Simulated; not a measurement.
# TiHgO3: one candidate structure

Where does TiHgO3 go from the start given, structure reported for this formula (R-3c, No. 167)?

Program: an electronic-structure code. Level of theory: DFT PBE, scalar-relativistic, plane waves, PAW. These are calculated values, not measurements.

## (1) The starting structure

Symmetry: R-3c, No. 167, trigonal system. Conventional cell: a = 5.378 Å, b = 5.378 Å, c = 13.604 Å, α = 90.00°, β = 90.00°, γ = 120.00°. Ti (site symmetry -3) is surrounded by 6 O at 1.98 Å. Around Hg (site symmetry 32) lie 3 O at 2.23 Å. O (site symmetry 2) is surrounded by 2 Ti at 1.98 Å and 1 Hg at 2.23 Å.

As a file:

```cif
data_structure
_symmetry_space_group_name_H-M 'P 1'
_symmetry_Int_Tables_number 1
_cell_length_a 5.4959
_cell_length_b 5.4959
_cell_length_c 5.4959
_cell_angle_alpha 58.587
_cell_angle_beta 58.587
_cell_angle_gamma 58.587
_cell_volume 113.59
loop_
_atom_site_label
_atom_site_type_symbol
_atom_site_fract_x
_atom_site_fract_y
_atom_site_fract_z
_atom_site_occupancy
Ti1 Ti 0.00000 0.00000 0.00000 1
Ti2 Ti 0.50000 0.50000 0.50000 1
Hg1 Hg 0.25000 0.25000 0.25000 1
Hg2 Hg 0.75000 0.75000 0.75000 1
O1 O 0.66500 0.83500 0.25000 1
O2 O 0.25000 0.66500 0.83500 1
O3 O 0.83500 0.25000 0.66500 1
O4 O 0.75000 0.33500 0.16500 1
O5 O 0.33500 0.16500 0.75000 1
O6 O 0.16500 0.75000 0.33500 1
```

## (2) Probe: one point at the start

File input.yaml:

```yaml
crystal:
  lattice:
    - [2.689049735, 1.5525235884, 4.53467]
    - [-2.689049735, 1.5525235884, 4.53467]
    - [0.0, -3.1050471767, 4.53467]
  atoms:
    - { symbol: Ti, position: [0.0, 0.0, 0.0], spin: 1.0 }
    - { symbol: Ti, position: [0.5, 0.5, 0.5], spin: 1.0 }
    - { symbol: Hg, position: [0.25, 0.25, 0.25] }
    - { symbol: Hg, position: [0.75, 0.75, 0.75] }
    - { symbol: O, position: [0.665, 0.835, 0.25] }
    - { symbol: O, position: [0.25, 0.665, 0.835] }
    - { symbol: O, position: [0.835, 0.25, 0.665] }
    - { symbol: O, position: [0.75, 0.335, 0.165] }
    - { symbol: O, position: [0.335, 0.165, 0.75] }
    - { symbol: O, position: [0.165, 0.75, 0.335] }
basis:
  ecutwfc: 420
kpoints:
  mp_grid: { grid: [6, 6, 6] }
hamiltonian:
  xc: pbe
scf:
  occupations: { method: gaussian, width: 0.1 }
  lower_state_search: "off"
output:
  forces: true
  stress: true
  eigenvalues: true
  populations: true
magnetization:
  spin_polarized: true
```

Run with:

```console
$ dft run input.yaml --threads 1 --pin off --max-ram 2560MiB --backend cpu --events-out ev --progress --plain --runs-dir out
```

What it wrote (excerpt; [...] marks lines left out):

```text
[...]
SCF converged after 15 iterations
Magnetization: 0.0000 μB (50.0000 up, 50.0000 down)
Absolute magnetization: 0.0000 μB (∫|ρ↑−ρ↓|, with the PAW one-centre terms)
Spin contamination: 0.0000 ħ² per cell (⟨S²⟩ above its minimum at these occupations)
[...]
Free energy (F): -36034.330453 eV
[...]
E sigma→0 (E₀):  -36034.330453 eV
Fermi energy:    12.546723 eV
[...]
--- Forces (eV/Å), atoms counted from 1 ---
  atom   1  Ti     0.00000000     0.00000000    -0.00000000
  atom   2  Ti     0.00000000     0.00000000    -0.00000000
  atom   3  Hg     0.00000000    -0.00000000     0.00000000
  atom   4  Hg    -0.00000000     0.00000000     0.00000000
[...]
  atom   8  O      0.03721961    -0.06446626     0.00000000
[...]
--- Stress (GPa, compression-positive) ---
        6.668867      -0.000000      -0.000000
       -0.000000       6.668867      -0.000000
       -0.000000      -0.000000       6.416772
  P = ⅓ Tr σ = 6.5848 GPa (65.848 kbar)
--- Band table (eV; the first three rows and the last of 64) ---
[...]
--- Löwdin populations: 10 sites ---
  site symbol       q [e]    m [muB]
     0     Ti     10.7516    -0.0000
     1     Ti     10.7516    -0.0000
     2     Hg     18.6251     0.0000
     3     Hg     18.6251     0.0000
     4      O      6.7958     0.0000
     5      O      6.7958     0.0000
     6      O      6.7958     0.0000
     7      O      6.7958     0.0000
     8      O      6.7958     0.0000
     9      O      6.7958     0.0000
  spilling = 0.004714 (of n_electrons = 100.000000)
```

Wall time 48 s (1 thread of Arm Neoverse V1, shared host); peak memory 0.61 GiB.

Per atom:

```
atom  Löwdin electrons
 Ti1             10.75
 Ti2             10.75
 Hg3             18.62
 Hg4             18.62
  O5              6.80
  O6              6.80
  O7              6.80
  O8              6.80
  O9              6.80
 O10              6.80
```

The Löwdin counts miss 0.47 of the 100 electrons, which the atomic orbitals do not span, so they are no charges.

Read-out: pressure 6.6 GPa, largest force 0.07 eV/Å, gap on this mesh 1.50 eV. Stress or forces are large, so a loose relaxation on a coarse mesh comes first.

## (3) A loose first relaxation

Edit input.yaml of step 2 so:

```diff
@@ -6,4 +6,4 @@
   atoms:
-    - { symbol: Ti, position: [0.0, 0.0, 0.0], spin: 1.0 }
-    - { symbol: Ti, position: [0.5, 0.5, 0.5], spin: 1.0 }
+    - { symbol: Ti, position: [0.0, 0.0, 0.0] }
+    - { symbol: Ti, position: [0.5, 0.5, 0.5] }
     - { symbol: Hg, position: [0.25, 0.25, 0.25] }
@@ -29,4 +29,6 @@
   eigenvalues: true
-  populations: true
-magnetization:
-  spin_polarized: true
+relax:
+  adjacent_minimum: "off"
+  f_tol: 0.04
+  max_steps: 70
+  cell: { stress_tol: 0.4 }
```

Run with:

```console
$ dft run input.yaml --threads 1 --pin off --max-ram 2560MiB --backend cpu --events-out ev --progress --plain --runs-dir out
```

What it wrote:

```text
Warning: RAYON_NUM_THREADS=1 ignored (pool sized by the plan → 1); use --threads N
Engine: dft, aarch64-unknown-linux-gnu
Pseudopotentials: kind: paw
Pseudopotential: Ti, paw, valence charge 12, recommended cutoff 420 eV (normal), Ti.paw
Pseudopotential: Hg, paw, valence charge 20, recommended cutoff 420 eV (normal), Hg.paw
Pseudopotential: O, paw, valence charge 6, recommended cutoff 420 eV (normal), O.paw
Functional definition: PBE
  parameter kappa = 0.804
  parameter beta = 0.06672455060314922
  exchange = pbe_x(kappa = kappa, mu = beta*pi^2/3)
  correlation = pbe_c(beta = beta)
Crystal: 10 atoms, lattice volume = 113.588 Å³
Basis set: ecut = 420 eV, 2175 PW (Γ), exchange–correlation on 80×80×80 points (8 copies of the dense FFT grid, shifted against one another)
Bands: 60, of which v1, the nominal top of the filled ones, is band 50 counted from 1 (49 counted from 0)
Symmetry: 12 space group operations
Space group: R-3c (ITA 167), of the structure as read, at distance tolerance 4.8e-5 Å
k-points: 32 of 216
Non-local potential: Ti, projectors of the file, l = 0: 3, l = 1: 2, l = 2: 3, l = 3: 1
Non-local potential: Hg, projectors of the file, l = 0: 3, l = 1: 2, l = 2: 2, l = 3: 1
Non-local potential: O, projectors of the file, l = 0: 2, l = 1: 2, l = 2: 1
PAW form: soft (Blöchl's): semilocal exchange-correlation on the pseudo side does not see the compensation charge
PAW one-centre angular grid: Ti, 590 points (default); XC on 64 Gauss nodes
PAW one-centre angular grid: Hg, 590 points (default); XC on 64 Gauss nodes
PAW one-centre angular grid: O, 110 points (default); XC on 64 Gauss nodes
Initial density: superposition of atomic densities (neutral atoms: chi_scale 0, normalization atom), corrected by the library's trained network
Initial wavefunctions: pseudopotential atomic-orbital guess
Functional: x = pbe(κ = 0.804, μ = 0.2195149727645171), c = pbe(β = 0.06672455060314922)
SCF iter   1: F=—  HF=-36034.327449 eV  |F-HF|=—  |Δ(HF+E_count)|=         —  Δρ=1.38e-3  dr2=9.11e-4  ethr=1.77e-3  ⟨swp⟩=5.0  Hψ=6163  notcnv=0
preconditioner: auto → Resta (q_TF=auto, 2.671 Å⁻¹)  ε∞=10.4  [insulator: Δε(μ)=1.501 eV  Ē_g=9.372 eV  σ=0.100 eV  W_gap=1.00  n_scr=26 (ndim 8)  ℏωp=28.7 eV  f_vac=0.000  D(μ)=0.00/eV (n_scr^D=0)  ε∞_Penn≈10.4]
SCF iter   2: F=—  HF=-36034.329923 eV  |F-HF|=—  |Δ(HF+E_count)|=   2.47e-3  Δρ=7.79e-4  dr2=2.85e-4  ethr=9.11e-7  ⟨swp⟩=3.1  Hψ=4228  notcnv=0
SCF iter   3: F=—  HF=-36034.330464 eV  |F-HF|=—  |Δ(HF+E_count)|=   5.41e-4  Δρ=1.29e-4  dr2=1.21e-5  ethr=2.85e-7  ⟨swp⟩=2.0  Hψ=2880  notcnv=0
SCF iter   4: F=—  HF=-36034.330453 eV  |F-HF|=—  |Δ(HF+E_count)|=   1.14e-5  Δρ=4.52e-5  dr2=1.68e-6  ethr=1.21e-8  ⟨swp⟩=2.0  Hψ=2732  notcnv=0
SCF iter   5: F=—  HF=-36034.330453 eV  |F-HF|=—  |Δ(HF+E_count)|=   7.66e-7  Δρ=1.14e-5  dr2=1.20e-7  ethr=1.68e-9  ⟨swp⟩=2.1  Hψ=2675  notcnv=0
SCF iter   6: F=-36034.330453 eV  HF=-36034.330453 eV  |F-HF|=2.12e-9  |Δ(HF+E_count)|=   4.72e-8  Δρ=2.24e-6  dr2=4.60e-9  ethr=1.00e-10  ⟨swp⟩=7.1  Hψ=6507  notcnv=0
SCF 1 converged in 6 iterations: F = -36034.330453 eV  dr2 = 4.60e-9
relax step   1: F+E_penalty+E_count = -36034.33045349 eV  Δ(F+E_penalty+E_count) = +0.000e0 eV  max|allowed force component| = 7.444e-2 eV/Å  Δτ_max = 0.0000 Å  P = +6.585 GPa  Ω = 113.588 Å³  (6 SCF iters, dr2 threshold 1.00e-7 eV, accepted)
Crystal: 10 atoms, lattice volume = 117.248 Å³
Basis set: ecut = 420 eV, 2283 PW (Γ), exchange–correlation on 80×80×80 points (8 copies of the dense FFT grid, shifted against one another)
Initial density: handed on by an earlier stage of this run
Initial wavefunctions: those handed on with the density
iter 1 solved again at ethr=2.64e-5 eV; its pass at ethr=3.10e-3 eV (dr2=2.64e-2 eV) is discarded
SCF iter   1: F=—  HF=-36034.396306 eV  |F-HF|=—  |Δ(HF+E_count)|=         —  Δρ=5.44e-3  dr2=2.63e-2  ethr=2.64e-5  ⟨swp⟩=1.0  Hψ=10140  notcnv=0
preconditioner: auto → Resta (q_TF=auto, 2.657 Å⁻¹)  ε∞=10.5  [insulator: Δε(μ)=1.369 eV  Ē_g=9.175 eV  σ=0.100 eV  W_gap=1.00  n_scr=32 (ndim 8)  ℏωp=28.3 eV  f_vac=0.000  D(μ)=0.00/eV (n_scr^D=0)  ε∞_Penn≈10.5]
SCF iter   2: F=—  HF=-36034.390912 eV  |F-HF|=—  |Δ(HF+E_count)|=   5.39e-3  Δρ=2.09e-3  dr2=4.36e-3  ethr=2.63e-5  ⟨swp⟩=2.0  Hψ=2445  notcnv=0
SCF iter   3: F=—  HF=-36034.390115 eV  |F-HF|=—  |Δ(HF+E_count)|=   7.98e-4  Δρ=5.75e-4  dr2=4.02e-4  ethr=4.36e-6  ⟨swp⟩=2.0  Hψ=2474  notcnv=0
SCF iter   4: F=—  HF=-36034.390114 eV  |F-HF|=—  |Δ(HF+E_count)|=   1.06e-6  Δρ=1.01e-4  dr2=1.11e-5  ethr=4.02e-7  ⟨swp⟩=2.2  Hψ=2630  notcnv=0
iter 5 did not close the SCF: its close was put off for the readings that it lacked (scf_convergence_deferred on its scf_iter line)
SCF iter   5: F=-36034.390117 eV  HF=-36034.390117 eV  |F-HF|=2.11e-8  |Δ(HF+E_count)|=   3.50e-6  Δρ=1.96e-5  dr2=5.06e-7  ethr=1.11e-8  ⟨swp⟩=2.0  Hψ=2644  notcnv=0
SCF iter   6: F=-36034.390118 eV  HF=-36034.390118 eV  |F-HF|=9.52e-9  |Δ(HF+E_count)|=   1.71e-7  Δρ=5.52e-6  dr2=2.55e-8  ethr=5.06e-10  ⟨swp⟩=2.2  Hψ=6411  notcnv=0
SCF 2 converged in 6 iterations: F = -36034.390118 eV  dr2 = 2.55e-8
relax step   2: F+E_penalty+E_count = -36034.39011752 eV  Δ(F+E_penalty+E_count) = -5.966e-2 eV  max|allowed force component| = 1.959e-2 eV/Å  Δτ_max = 0.0133 Å  P = +0.291 GPa  Ω = 117.248 Å³  energy of the carried Pulay correction = -1.456e-2 eV  (6 SCF iters, dr2 threshold 1.00e-6 eV, accepted)
Crystal: 10 atoms, lattice volume = 117.347 Å³
Basis set: ecut = 420 eV, 2295 PW (Γ), exchange–correlation on 80×80×80 points (8 copies of the dense FFT grid, shifted against one another)
iter 1 solved again at ethr=1.88e-7 eV; its pass at ethr=3.10e-3 eV (dr2=1.88e-4 eV) is discarded
SCF iter   1: F=—  HF=-36034.392245 eV  |F-HF|=—  |Δ(HF+E_count)|=         —  Δρ=6.36e-4  dr2=1.85e-4  ethr=1.88e-7  ⟨swp⟩=2.0  Hψ=10187  notcnv=0
preconditioner: auto → Resta (q_TF=auto, 2.657 Å⁻¹)  ε∞=10.5  [insulator: Δε(μ)=1.384 eV  Ē_g=9.159 eV  σ=0.100 eV  W_gap=1.00  n_scr=32 (ndim 8)  ℏωp=28.3 eV  f_vac=0.000  D(μ)=0.00/eV (n_scr^D=0)  ε∞_Penn≈10.5]
SCF iter   2: F=—  HF=-36034.392254 eV  |F-HF|=—  |Δ(HF+E_count)|=   8.56e-6  Δρ=3.54e-4  dr2=7.17e-5  ethr=1.85e-7  ⟨swp⟩=1.0  Hψ=1920  notcnv=0
SCF iter   3: F=—  HF=-36034.392266 eV  |F-HF|=—  |Δ(HF+E_count)|=   1.21e-5  Δρ=4.58e-5  dr2=2.63e-6  ethr=7.17e-8  ⟨swp⟩=2.0  Hψ=2471  notcnv=0
iter 4 did not close the SCF: its close was put off for the readings that it lacked (scf_convergence_deferred on its scf_iter line)
SCF iter   4: F=-36034.392266 eV  HF=-36034.392266 eV  |F-HF|=1.40e-8  |Δ(HF+E_count)|=   3.01e-7  Δρ=1.03e-5  dr2=1.06e-7  ethr=2.63e-9  ⟨swp⟩=2.9  Hψ=3418  notcnv=0
iter 5 did not close the SCF: its close was put off for the readings that it lacked (scf_convergence_deferred on its scf_iter line)
SCF iter   5: F=-36034.392266 eV  HF=-36034.392266 eV  |F-HF|=3.03e-9  |Δ(HF+E_count)|=   2.46e-8  Δρ=2.59e-6  dr2=6.91e-9  ethr=1.06e-10  ⟨swp⟩=2.1  Hψ=2986  notcnv=0
SCF iter   6: F=-36034.392266 eV  HF=-36034.392266 eV  |F-HF|=1.67e-10  |Δ(HF+E_count)|=   4.31e-9  Δρ=5.38e-7  dr2=2.48e-10  ethr=6.91e-12  ⟨swp⟩=1.0  Hψ=4858  notcnv=0
SCF 3 converged in 6 iterations: F = -36034.392266 eV  dr2 = 2.48e-10
relax step   3: F+E_penalty+E_count = -36034.39226603 eV  Δ(F+E_penalty+E_count) = -2.149e-3 eV  max|allowed force component| = 6.009e-4 eV/Å  Δτ_max = 0.0037 Å  P = -0.024 GPa  Ω = 117.347 Å³  energy of the carried Pulay correction = -1.495e-2 eV  (6 SCF iters, dr2 threshold 1.00e-6 eV, accepted)
Initial wavefunctions: pseudopotential atomic-orbital guess (no wavefunctions were taken with the density)
iter 1 solved again at ethr=6.98e-8 eV; its pass at ethr=3.10e-3 eV (dr2=6.98e-5 eV) is discarded
SCF iter   1: F=—  HF=-36034.409109 eV  |F-HF|=—  |Δ(HF+E_count)|=         —  Δρ=4.43e-4  dr2=2.10e-5  ethr=6.98e-8  ⟨swp⟩=3.0  Hψ=11000  notcnv=0
preconditioner: auto → Resta (q_TF=auto, 2.657 Å⁻¹)  ε∞=10.5  [insulator: Δε(μ)=1.387 eV  Ē_g=9.156 eV  σ=0.100 eV  W_gap=1.00  n_scr=32 (ndim 8)  ℏωp=28.3 eV  f_vac=0.000  D(μ)=0.00/eV (n_scr^D=0)  ε∞_Penn≈10.5]
SCF iter   2: F=—  HF=-36034.409784 eV  |F-HF|=—  |Δ(HF+E_count)|=   6.74e-4  Δρ=2.19e-4  dr2=3.84e-6  ethr=2.10e-8  ⟨swp⟩=2.0  Hψ=3000  notcnv=0
SCF iter   3: F=—  HF=-36034.410018 eV  |F-HF|=—  |Δ(HF+E_count)|=   2.35e-4  Δρ=3.69e-5  dr2=2.21e-7  ethr=3.84e-9  ⟨swp⟩=2.0  Hψ=3008  notcnv=0
iter 4 did not close the SCF: its close was put off for the readings that it lacked (scf_convergence_deferred on its scf_iter line)
SCF iter   4: F=-36034.410024 eV  HF=-36034.410024 eV  |F-HF|=1.29e-8  |Δ(HF+E_count)|=   5.10e-6  Δρ=1.87e-6  dr2=2.80e-9  ethr=2.21e-10  ⟨swp⟩=2.0  Hψ=3008  notcnv=0
iter 5 did not close the SCF: its close was put off for the readings that it lacked (scf_convergence_deferred on its scf_iter line)
SCF iter   5: F=-36034.410024 eV  HF=-36034.410024 eV  |F-HF|=8.73e-11  |Δ(HF+E_count)|=   1.40e-8  Δρ=5.12e-7  dr2=3.94e-10  ethr=2.80e-12  ⟨swp⟩=2.6  Hψ=3211  notcnv=0
SCF iter   6: F=-36034.410024 eV  HF=-36034.410024 eV  |F-HF|=1.46e-11  |Δ(HF+E_count)|=  2.18e-10  Δρ=1.19e-7  dr2=1.63e-11  ethr=1.00e-12  ⟨swp⟩=2.0  Hψ=4709  notcnv=0
SCF 4 converged in 6 iterations: F = -36034.410024 eV  dr2 = 1.63e-11
relax step   4: F+E_penalty+E_count = -36034.41002359 eV  Δ(F+E_penalty+E_count) = -1.776e-2 eV  max|allowed force component| = 9.626e-4 eV/Å  Δτ_max = 0.0000 Å  P = +0.220 GPa  Ω = 117.347 Å³  stress off target by 3.69e-1 GPa  SCF on the basis re-selected at this cell (its energy is not comparable with the rows above)  (6 SCF iters)
basis re-selected at this cell: Δ(F+E_penalty+E_count) = -1.776e-2 eV, ΔP = +0.244 GPa vs the last step (what re-selecting the basis moved, of the pressure what is left beyond the Pulay correction that the steps carried, after the strain that the cell walked since its last selection, with what the two solves' SCF thresholds leave and, on support functions, any second-order correction that the steps lacked; it is no measure of the basis error at this ecutwfc). This SCF's stress stands 3.69e-1 GPa from its target on what of the cell is left free (relax.cell.stress_tol is 4.00e-1 GPa) and its largest allowed force component is 9.63e-4 eV/Å (relax.f_tol is 4.00e-2 eV/Å): within both
SCF converged after 6 iterations
Free energy (F): -36034.410024 eV
Harris-Foulkes:  -36034.410024 eV  (|F-HF|=1.46e-11)
Internal energy: -36034.410024 eV  (E = F + TS)
E sigma→0 (E₀):  -36034.410024 eV
Fermi energy:    11.895993 eV
--- Per-component energies (eV) ---
  E_band       = -1079.990501
  E_kinetic    = 2792.957018
  E_local      = -8134.358540  (includes V_loc(G=0)·N_el)
  E_nonlocal   = 444.394586
  E_hartree    = 3286.529940
  E_xc         = -1076.484889
  E_vxc        = -1330.940238  (∫ρ·V_xc dr)
  E_paw        = -22925.435890  (= ΣΔE_a)
  E_vpaw       = -1425.120038  (= ΣTr[D̂ρ^β])
  E_aug_tail   = 0.016686  (compensation charges beyond the density's cutoff)
  E_ewald      = -10422.028935
  E_smearing   = -0.000000  (= −TS)
  E_closure    = -0.000000  (closes the sum)
  Σ components = -36034.410024   (vs F -36034.410024, Δ=0.00e0)
--- Forces (eV/Å), atoms counted from 1 ---
  atom   1  Ti     0.00000000     0.00000000    -0.00000000
  atom   2  Ti    -0.00000000     0.00000000    -0.00000000
  atom   3  Hg     0.00000000    -0.00000000    -0.00000000
  atom   4  Hg    -0.00000000     0.00000000     0.00000000
  atom   5  O     -0.00096259    -0.00000000     0.00000000
  atom   6  O      0.00048129    -0.00083362     0.00000000
  atom   7  O      0.00048129     0.00083362    -0.00000000
  atom   8  O     -0.00048129     0.00083362    -0.00000000
  atom   9  O      0.00096259     0.00000000    -0.00000000
  atom  10  O     -0.00048129    -0.00083362     0.00000000
  max |Σ_I F_I| component: 5.85e-18 eV/Å
--- Stress (GPa, compression-positive) ---
        0.145265       0.000000      -0.000000
        0.000000       0.145265       0.000000
       -0.000000       0.000000       0.368529
  P = ⅓ Tr σ = 0.2197 GPa (2.197 kbar)
--- Band table (eV; the first three rows and the last of 32) ---
  k-point 0: bands = ["-101.5357", "-101.5357", "-50.0565", "-50.0565", "-50.0555", "-50.0555", "-50.0444", "-50.0434", "-45.6854", "-45.6813", "-21.9563", "-21.9563", "-21.9183", "-21.9024", "-21.9024", "-21.8610", "-6.5707", "-5.4832", "-5.4832", "-5.1646", "-5.1528", "-5.1528", "5.6789", "5.6789", "6.0662", "6.0662", "6.1738", "6.3574", "6.3574", "6.4845", "6.4845", "6.4886", "6.5179", "6.8093", "6.8093", "6.8945", "7.6013", "7.6013", "7.9546", "7.9546", "8.1191", "8.1743", "9.2291", "10.1211", "10.1211", "10.5812", "10.7206", "10.7206", "11.2002", "11.2002", "12.5868", "13.1724", "13.1724", "13.2459", "13.9426", "14.4704", "14.4704", "14.9519", "15.5774", "15.5774"]
  k-point 1: bands = ["-101.5357", "-101.5357", "-50.0564", "-50.0564", "-50.0556", "-50.0556", "-50.0444", "-50.0435", "-45.6851", "-45.6816", "-21.9528", "-21.9527", "-21.9145", "-21.9063", "-21.9061", "-21.8649", "-6.4755", "-5.4701", "-5.4607", "-5.2435", "-5.1828", "-5.1783", "5.5149", "5.6440", "5.8843", "5.9533", "6.0180", "6.1012", "6.2041", "6.2566", "6.4449", "6.4675", "6.8819", "6.9893", "7.1383", "7.1870", "7.4246", "7.5645", "7.8716", "8.0190", "8.2722", "8.7990", "9.3708", "10.0486", "10.1689", "10.3972", "10.4179", "10.4573", "11.1218", "11.1311", "12.9565", "13.1753", "13.3982", "13.5056", "14.1608", "14.5695", "14.5949", "14.8737", "15.6640", "15.6686"]
  k-point 2: bands = ["-101.5357", "-101.5357", "-50.0562", "-50.0562", "-50.0558", "-50.0557", "-50.0442", "-50.0437", "-45.6843", "-45.6823", "-21.9433", "-21.9430", "-21.9166", "-21.9160", "-21.9041", "-21.8755", "-6.2156", "-5.5221", "-5.4007", "-5.3991", "-5.2447", "-5.2363", "5.2428", "5.4349", "5.6034", "5.6545", "5.9054", "5.9221", "6.1287", "6.2233", "6.3718", "6.4018", "7.0781", "7.2722", "7.3174", "7.5308", "7.6607", "7.8387", "7.9269", "8.2279", "8.3151", "9.0769", "9.5054", "9.5147", "10.0462", "10.3932", "10.4163", "10.4929", "10.8984", "10.9238", "13.2261", "13.3936", "13.8254", "14.1324", "14.4380", "14.5520", "14.6342", "15.0125", "16.1247", "16.1331"]
  k-point 31: bands = ["-101.5357", "-101.5357", "-50.0560", "-50.0560", "-50.0560", "-50.0560", "-50.0439", "-50.0439", "-45.6833", "-45.6833", "-21.9295", "-21.9295", "-21.9295", "-21.9295", "-21.8904", "-21.8904", "-5.8981", "-5.8981", "-5.3171", "-5.3171", "-5.3171", "-5.3171", "5.8801", "5.8801", "5.8955", "5.8955", "5.8955", "5.8955", "6.1360", "6.1360", "6.1360", "6.1360", "6.9274", "6.9274", "7.5406", "7.5406", "7.5406", "7.5406", "8.0671", "8.0671", "8.8055", "8.8055", "8.8055", "8.8055", "10.1047", "10.1047", "10.7702", "10.7702", "10.7702", "10.7702", "13.5590", "13.5590", "14.2916", "14.2916", "14.2916", "14.2916", "15.0582", "15.0582", "16.8226", "16.8226"]
--- Relaxed structure (3 steps of the walk, 3 accepted, 1 SCFs on fresh bases) ---
  F+E_penalty+E_count = -36034.41002359 eV   max|allowed force component| = 9.626e-4 eV/Å   (the final SCF, on the basis selected at the relaxed cell)
  cell:  # Å, volume = 117.3470 Å³
    - [2.7144277342115695, 1.5671755830597334, 4.59753378682416]
    - [-2.7144277342115695, 1.5671755830597334, 4.59753378682416]
    - [3.824460424726049e-33, -3.1343511660687735, 4.59753378684144]
  atoms:
    - { symbol: Ti, position: [1.612766262187118e-20, -1.6127662621801577e-20, 3.502898938775823e-32] }
    - { symbol: Ti, position: [0.5000000000000001, 0.5000000000000001, 0.5] }
    - { symbol: Hg, position: [0.25000000000000006, 0.25000000000000006, 0.25] }
    - { symbol: Hg, position: [0.7500000000000002, 0.7500000000000002, 0.75] }
    - { symbol: O, position: [0.6667761964153444, 0.833223803584656, 0.24999999999999994] }
    - { symbol: O, position: [0.25000000000000006, 0.6667761964153442, 0.8332238035846556] }
    - { symbol: O, position: [0.8332238035846558, 0.25000000000000006, 0.6667761964153441] }
    - { symbol: O, position: [0.7500000000000002, 0.3332238035846559, 0.16677619641534425] }
    - { symbol: O, position: [0.3332238035846558, 0.1667761964153442, 0.75] }
    - { symbol: O, position: [0.1667761964153442, 0.75, 0.33322380358465575] }
```

Run time: 56 s. Hardware: 1 thread of Arm Neoverse V1, shared host; peak memory 0.5 GiB.

Step by step:

| step | E - E(step 1) (eV/cell) | largest force component (eV/Å) | pressure (GPa) | volume (Å³) |
| --- | --- | --- | --- | --- |
| 1 | 0.0000 | 0.0744 | 6.58 | 113.59 |
| 2 | -0.0597 | 0.0196 | 0.29 | 117.25 |
| 3 | -0.0618 | 0.0006 | -0.02 | 117.35 |
| 4 | -0.0796 | 0.0010 | 0.22 | 117.35 |

Step 1 is the start. Step 4 repeats the geometry before it on a plane-wave basis chosen anew for that cell, so its energy need not be comparable with the rows above.

Lengths and angles in the start's conventional setting:

|  | before | after | change |
| --- | --- | --- | --- |
| a (Å) | 5.378 | 5.429 | +0.9 % |
| b (Å) | 5.378 | 5.429 | +0.9 % |
| c (Å) | 13.604 | 13.793 | +1.4 % |
| volume (Å³/atom) | 11.36 | 11.73 | +3.3 % |
| shortest distance (Å) | 1.976 | 1.995 | +1.0 % |
| space group (0.01 Å) | R-3c | R-3c | same |

Forces and stress were held to the start's 12 operations: a distortion of lower symmetry was not tested.

(Continued in part 2 of 2.)
